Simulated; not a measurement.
# Cl: one candidate structure

Where does Cl go from the start given, omega type (P6/mmm, No. 191)?

Program: an electronic-structure code. Level of theory: DFT PBEsol, scalar-relativistic, plane waves, PAW. These are calculated values, not measurements.

### 1 Starting point

Symmetry: P6/mmm, No. 191, hexagonal system. The conventional cell has a = 5.716 Å, b = 5.716 Å, c = 3.504 Å, α = 90.00°, β = 90.00°, γ = 120.00°. Cl (site symmetry 6/mmm) is surrounded by 14 Cl at 3.50 to 3.74 Å. Cl (site symmetry -6m2) is surrounded by 11 Cl at 3.30 to 3.74 Å.

Coordinates:

```
Cl
1.0
     5.71601    0.00000    0.00000
    -2.85801    4.95021    0.00000
     0.00000    0.00000    3.50416
Cl
3
Direct
  0.00000 0.00000 0.00000
  0.33333 0.66667 0.50000
  0.66667 0.33333 0.50000
```

This is candidate A: omega type (P6/mmm, No. 191).

### 2 Probe: one point at the start (candidate A)

input.yaml reads:

```yaml
crystal:
  lattice:
    - [5.7160103026, 0.0, 0.0]
    - [-2.8580051513, 4.9502101303, 0.0]
    - [0.0, 0.0, 3.5041628377]
  atoms:
    - { symbol: Cl, position: [0.0, 0.0, 0.0] }
    - { symbol: Cl, position: [0.3333333333, 0.6666666667, 0.5] }
    - { symbol: Cl, position: [0.6666666667, 0.3333333333, 0.5] }
basis:
  ecutwfc: 420
kpoints:
  mp_grid: { grid: [6, 6, 6] }
hamiltonian:
  xc: pbesol
scf:
  occupations: { method: gaussian, width: 0.1 }
  lower_state_search: "off"
output:
  forces: true
  stress: true
  eigenvalues: true
```

The program printed, cut to the lines that bear on the results:

```text
[...]
SCF converged after 9 iterations
Free energy (F): -3178.873513 eV
[...]
E sigma→0 (E₀):  -3178.841620 eV
Entropy (-TS):   -0.063787 eV (-21.262 meV/atom)
Fermi energy:    -1.398027 eV
[...]
--- Forces (eV/Å), atoms counted from 1 ---
  atom   1  Cl     0.00000000     0.00000000     0.00000000
  atom   2  Cl    -0.00000000     0.00000000    -0.00000000
  atom   3  Cl     0.00000000    -0.00000000     0.00000000
[...]
--- Stress (GPa, compression-positive) ---
       -5.327537      -0.000000       0.000000
       -0.000000      -5.327537      -0.000000
        0.000000      -0.000000      -5.081999
  P = ⅓ Tr σ = -5.2457 GPa (-52.457 kbar)
--- Band table (eV; the first three rows and the last of 28) ---
  k-point 0: bands = ["-14.8285", "-14.1681", "-14.0110", "-3.1250", "-3.1250", "-2.6235", "-2.6235", "-1.6987", "-1.1445", "-1.0800", "-1.0800", "-1.0271", "6.1985", "8.5583", "10.5287"]
[...]
```

Run time: 1.9 s. Hardware: 1 thread of an x86-64 CPU, shared host; peak memory 0.42 GiB.

Read-out: pressure -5.2 GPa, largest force 0.00 eV/Å, gap on this mesh none (metal). Stress or forces are large, so a loose relaxation on a coarse mesh comes first.

[end of part 1 of 4]
